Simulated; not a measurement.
**C3H5BO: one molecule under many settings**

Aim: run C3H5BO under a spread of inputs, and see what each costs and gives.

The runs use an electronic-structure code, Gaussian basis; the settings change from run to run.

## 1. The geometry

The structure was relaxed beforehand with PBE0-D4 in a triple-zeta def2 set.

SMILES `OCC1=CB1`, 10 atoms, charge 0, spin multiplicity 1.

Atoms are counted from 1 here; the program's logs count them from 0.

Bond lengths: O1–C2 1.406 Å, O1–H6 0.961 Å, C2–C3 1.472 Å, C2–H7 1.095 Å, C2–H8 1.102 Å, C3–C4 1.349 Å, C3–B5 1.475 Å, C4–B5 1.460 Å, C4–H9 1.082 Å, B5–H10 1.182 Å. Angles: C2–O1–H6 107.6°, O1–C2–C3 114.2°, O1–C2–H7 107.1°, O1–C2–H8 111.3°, C3–C2–H7 109.8°, C3–C2–H8 107.6°, H7–C2–H8 106.5°, C2–C3–C4 141.7°, C2–C3–B5 156.2°, C4–C3–B5 62.1°, C3–C4–B5 63.2°, C3–C4–H9 138.8°, B5–C4–H9 158.0°, C3–B5–C4 54.7°, C3–B5–H10 152.4°, C4–B5–H10 152.9°.

## 2. B3LYP/def2-TZVPD

Options: multiplicity 3, coordinates scaled by 1.05, finite nuclei, D4 dispersion.

Contents of in.yaml:

```yaml
crystal:
  periodic: [false, false, false]
  atoms:
    - {symbol: O, position_ang: [0.822427, -0.516541, 1.981880]}
    - {symbol: C, position_ang: [0.627138, -0.927021, 0.576922]}
    - {symbol: C, position_ang: [-0.075967, 0.133342, -0.300686]}
    - {symbol: C, position_ang: [-0.424168, 0.409027, -1.646034]}
    - {symbol: B, position_ang: [-0.860126, 1.435612, -0.594384]}
    - {symbol: H, position_ang: [0.026806, 0.043234, 2.250519]}
    - {symbol: H, position_ang: [1.666021, -1.162821, 0.145756]}
    - {symbol: H, position_ang: [0.012023, -1.904132, 0.506197]}
    - {symbol: H, position_ang: [-0.296404, -0.055562, -2.674390]}
    - {symbol: H, position_ang: [-1.410391, 2.491102, -0.242633]}
basis:
  gaussian: {orbitals: def2-TZVPD, nuclear_model: gaussian}
magnetization: {spin_polarized: true, initial_magnetization: 2}
hamiltonian: {xc: {name: B3LYP}, dispersion: d4}
```

Started as:

```sh
> dft run in.yaml --threads 2 --pin off --events-out ev --progress --plain --max-ram 4352MiB
```

Output:

```text
Functional definition: B3LYP
  name "B3LYP"
  cite "Stephens, Devlin, Chabalowski & Frisch, J. Phys. Chem. 98, 11623 (1994) doi:10.1021/j100096a001"
  cite "Becke, Phys. Rev. A 38, 3098 (1988) doi:10.1103/PhysRevA.38.3098"
  cite "Lee, Yang & Parr, Phys. Rev. B 37, 785 (1988) doi:10.1103/PhysRevB.37.785"
  cite "Vosko, Wilk & Nusair, Can. J. Phys. 58, 1200 (1980) doi:10.1139/p80-159"
  parameter a0 = 0.2
  parameter ax = 0.72
  parameter ac = 0.81
  exchange = (1 - a0 - ax)*slater_x + ax*b88_x + a0*exact_x
  correlation = (1 - ac)*vwn_rpa_c + ac*lyp_c
1126 factors; their error is unknown
mean field evaluation 1: about -5897.9204 eV, gradient 4.8e1 eV
mean field evaluation 2: about -5818.8085 eV, gradient 1.1e2 eV
mean field evaluation 4: about -5906.9400 eV, gradient 3.2e1 eV
mean field evaluation 8: about -5910.9553 eV, gradient 1.7e0 eV
mean field evaluation 16: about -5910.9676 eV, gradient 3.8e-2 eV
mean field evaluation 32: about -5910.9685 eV, gradient 2.1e-3 eV
mean field evaluation 64: about -5910.8204 eV, gradient 3.2e0 eV
mean field -5910.96850648 eV, -217.2240860149 hartree, gradient 9.2e-6 eV, S^2 2.017463; 6 other end points of the search recorded, 0 dependent functions left out
reference -5910.96880798 eV, -217.2240970947 hartree; 19, 17 occupied and 214, 216 virtual orbitals, 1126 factors
Total energy: -5911.23039082 eV, -217.2337100869 hartree
```

It took 28 s on 2 threads of Intel Xeon Platinum 8375C at 2.90GHz, shared host; peak memory 0.87 GiB.

⟨S²⟩ 2.017.

## 3. B97M-V/def2-SVP

Set apart from the defaults: charge -1, multiplicity 2, atoms shaken by 0.03 Å, relativity set to scalar.

Contents of in.yaml:

```yaml
crystal:
  periodic: [false, false, false]
  atoms:
    - {symbol: O, position_ang: [0.746686, -0.441012, 1.867566]}
    - {symbol: C, position_ang: [0.556508, -0.837547, 0.575948]}
    - {symbol: C, position_ang: [-0.094116, 0.159856, -0.273398]}
    - {symbol: C, position_ang: [-0.441630, 0.388419, -1.579191]}
    - {symbol: B, position_ang: [-0.828378, 1.379651, -0.524386]}
    - {symbol: H, position_ang: [0.052790, 0.031894, 2.155067]}
    - {symbol: H, position_ang: [1.590080, -1.100807, 0.121689]}
    - {symbol: H, position_ang: [0.004323, -1.807347, 0.484280]}
    - {symbol: H, position_ang: [-0.222427, -0.020124, -2.560146]}
    - {symbol: H, position_ang: [-1.323233, 2.338348, -0.219438]}
basis:
  gaussian: {orbitals: def2-SVP}
total_charge: -1
magnetization: {spin_polarized: true, initial_magnetization: 1}
hamiltonian: {xc: {name: B97M-V}, pseudopotentials: {relativity: scalar}}
```

The command is unchanged.

Output (excerpt; [...] marks lines left out):

```text
Functional definition: B97M-V
  name "B97M-V"
  cite "Mardirossian & Head-Gordon, J. Chem. Phys. 142, 074111 (2015) doi:10.1063/1.4907719"
  cite "Becke, J. Chem. Phys. 107, 8554 (1997) doi:10.1063/1.475007"
  cite "Vydrov & Van Voorhis, J. Chem. Phys. 133, 244103 (2010) doi:10.1063/1.3521275"
  # Of w^i u^j: cxij and so on, Table III.
[...]
  gx(w, u) = cx00 + cx01*u + cx02*u^2 + (cx10 + cx11*u)*w
  gss(w, u) = css00 + css02*u^2 + css10*w + (css32*w^3 + css42*w^4)*u^2
  gos(w, u) = cos00 + cos01*u + cos03*u^3 + cos10*w + cos32*w^3*u^2
[...]
      + integral(e_c_pw_mod_opposite_spin*gos(b97_w_opposite, b97_u_opposite)) + vv10(b, c)
1061 factors; their error is unknown
[...]
mean field -5909.47663397 eV, -217.1692607112 hartree, gradient 3.7e-5 eV, S^2 0.760609; 5 other end points of the search recorded, 0 dependent functions left out
reference -5909.47668554 eV, -217.1692626066 hartree; 19, 18 occupied and 76, 77 virtual orbitals, 1061 factors
Total energy: -5909.47668554 eV, -217.1692626066 hartree
Relativity: scalar
```

It took 9.5 s on 2 threads of Intel Xeon Platinum 8375C at 2.90GHz, shared host; peak memory 0.43 GiB.

⟨S²⟩ 0.761.

## 4. MP2/aug-pcseg-2

This run has atoms shaken by 0.15 Å, density fitting with cc-pVTZ-jkfit, correlated electrons set to all.

Contents of in.yaml:

```yaml
crystal:
  periodic: [false, false, false]
  atoms:
    - {symbol: O, position_ang: [0.788050, -0.605884, 1.777694]}
    - {symbol: C, position_ang: [0.783291, -1.289490, 0.534254]}
    - {symbol: C, position_ang: [-0.115067, 0.005238, -0.156567]}
    - {symbol: C, position_ang: [-0.493287, 0.491813, -1.229674]}
    - {symbol: B, position_ang: [-0.844280, 1.362296, -0.345802]}
    - {symbol: H, position_ang: [0.173796, 0.128432, 2.469174]}
    - {symbol: H, position_ang: [1.734399, -1.125892, 0.282914]}
    - {symbol: H, position_ang: [-0.255267, -2.040000, 0.500289]}
    - {symbol: H, position_ang: [-0.288339, -0.108132, -2.535838]}
    - {symbol: H, position_ang: [-1.147610, 2.312173, -0.056807]}
basis:
  gaussian: {orbitals: aug-pcseg-2, fitting: {mean_field: cc-pVTZ-jkfit}}
hamiltonian: {xc: {name: HF}}
correlation: {method: mp2, electrons: all}
```

Same command.

Output:

```text
Functional definition: HF
  name "HF"
  cite "Fock, Z. Phys. 61, 126 (1930) doi:10.1007/BF01340294"
  parent pbe
  exchange = exact_x
  correlation = 0
545 factors; integrals over basis functions are off by at most 8.2e-1 eV
mean field evaluation 1: about -5865.4626 eV, gradient 5.0e1 eV
mean field evaluation 2: about -5869.8133 eV, gradient 3.0e1 eV
mean field evaluation 4: about -5871.6611 eV, gradient 1.9e0 eV
mean field evaluation 8: about -5871.6722 eV, gradient 2.5e-6 eV
mean field -5871.67218638 eV, -215.7799728870 hartree, gradient 2.5e-6 eV, S^2 0.000000; 0 other end points of the search recorded, 0 dependent functions left out
reference -5871.67218638 eV, -215.7799728870 hartree; 18, 18 occupied and 327, 327 virtual orbitals, 545 factors
second order -23.44381070 eV of doubles, -0.00000000 eV of singles
Total energy: -5895.11599708 eV, -216.6415170395 hartree
```

It took 4.4 s on 2 threads of Intel Xeon Platinum 8375C at 2.90GHz, shared host; peak memory 0.56 GiB.

## 5. RPA/pcseg-2

Options: atoms shaken by 0.03 Å, relativity set to scalar.

Contents of in.yaml:

```yaml
crystal:
  periodic: [false, false, false]
  atoms:
    - {symbol: O, position_ang: [0.779926, -0.488238, 1.879997]}
    - {symbol: C, position_ang: [0.575170, -0.883743, 0.528030]}
    - {symbol: C, position_ang: [-0.053995, 0.147354, -0.293513]}
    - {symbol: C, position_ang: [-0.390304, 0.391742, -1.600271]}
    - {symbol: B, position_ang: [-0.818839, 1.442660, -0.535775]}
    - {symbol: H, position_ang: [0.044771, 0.027854, 2.170878]}
    - {symbol: H, position_ang: [1.572032, -1.115299, 0.130831]}
    - {symbol: H, position_ang: [0.025485, -1.773569, 0.495297]}
    - {symbol: H, position_ang: [-0.274764, 0.002746, -2.552732]}
    - {symbol: H, position_ang: [-1.336527, 2.380706, -0.253065]}
basis:
  gaussian: {orbitals: pcseg-2}
hamiltonian: {xc: {name: HF}, pseudopotentials: {relativity: scalar}}
correlation: {method: rpa}
```

Launched as before.

Output:

```text
Functional definition: HF
  name "HF"
  cite "Fock, Z. Phys. 61, 126 (1930) doi:10.1007/BF01340294"
  parent pbe
  exchange = exact_x
  correlation = 0
1305 factors; integrals over basis functions are off by at most 1.1e-3 eV
mean field evaluation 1: about -5877.7407 eV, gradient 3.9e1 eV
mean field evaluation 2: about -5877.9894 eV, gradient 3.9e1 eV
mean field evaluation 4: about -5881.8825 eV, gradient 4.3e0 eV
mean field evaluation 8: about -5881.9478 eV, gradient 2.4e-1 eV
mean field -5881.94809895 eV, -216.1576057089 hartree, gradient 1.2e-6 eV, S^2 0.000000; 0 other end points of the search recorded, 0 dependent functions left out
5 core orbitals not correlated: weight in the atoms' cores, before any rotation towards them, 1.000 or more for the frozen orbitals, at most 0.000 for the correlated occupied ones
reference -5881.94809895 eV, -216.1576057089 hartree; 13, 13 occupied and 202, 202 virtual orbitals, 1305 factors
Total energy: -5907.59855038 eV, -217.1002424123 hartree
Relativity: scalar
```

Run time: 4 s. Hardware: 2 threads of Intel Xeon Platinum 8375C at 2.90GHz, shared host; peak memory 0.47 GiB.

## 6. wB97/STO-3G

Set apart from the defaults: charge +1, multiplicity 2, restricted open-shell orbitals.

Contents of in.yaml:

```yaml
crystal:
  periodic: [false, false, false]
  atoms:
    - {symbol: O, position_ang: [0.783264, -0.491944, 1.887505]}
    - {symbol: C, position_ang: [0.597274, -0.882877, 0.549449]}
    - {symbol: C, position_ang: [-0.072350, 0.126992, -0.286368]}
    - {symbol: C, position_ang: [-0.403970, 0.389549, -1.567651]}
    - {symbol: B, position_ang: [-0.819167, 1.367249, -0.566080]}
    - {symbol: H, position_ang: [0.025530, 0.041175, 2.143351]}
    - {symbol: H, position_ang: [1.586686, -1.107448, 0.138815]}
    - {symbol: H, position_ang: [0.011451, -1.813459, 0.482093]}
    - {symbol: H, position_ang: [-0.282289, -0.052916, -2.547038]}
    - {symbol: H, position_ang: [-1.343229, 2.372478, -0.231079]}
basis:
  gaussian: {orbitals: STO-3G}
total_charge: 1
magnetization: {spin_polarized: false, initial_magnetization: 1}
hamiltonian: {xc: {name: wB97}}
```

Same command.

Output (excerpt; [...] marks lines left out):

```text
Functional definition: wB97
  name "wB97"
  cite "Chai & Head-Gordon, J. Chem. Phys. 128, 084106 (2008) doi:10.1063/1.2834918"
  cite "Becke, J. Chem. Phys. 107, 8554 (1997) doi:10.1063/1.475007"
[...]
  # The coefficients of nought are those of the uniform gas.
[...]
      + integral(e_c_pw_opposite_spin*poly(b97_u_opposite, 1, cos1, cos2, cos3, cos4))
417 factors; integrals over basis functions are off by at most 6.5e-5 eV
191 factors; integrals over basis functions are off by at most 2.6e-6 eV
[...]
mean field -5829.34126123 eV, -214.2243400808 hartree, gradient 9.4e-6 eV, S^2 0.750000; 4 other end points of the search recorded, 0 dependent functions left out
reference -5829.34125521 eV, -214.2243398597 hartree; 18, 17 occupied and 12, 13 virtual orbitals, 417 factors
Total energy: -5829.34125521 eV, -214.2243398597 hartree
```

Run time: 3.1 s. Hardware: 2 threads of Intel Xeon Platinum 8375C at 2.90GHz, shared host; peak memory 0.43 GiB.

[end of part 1 of 2]
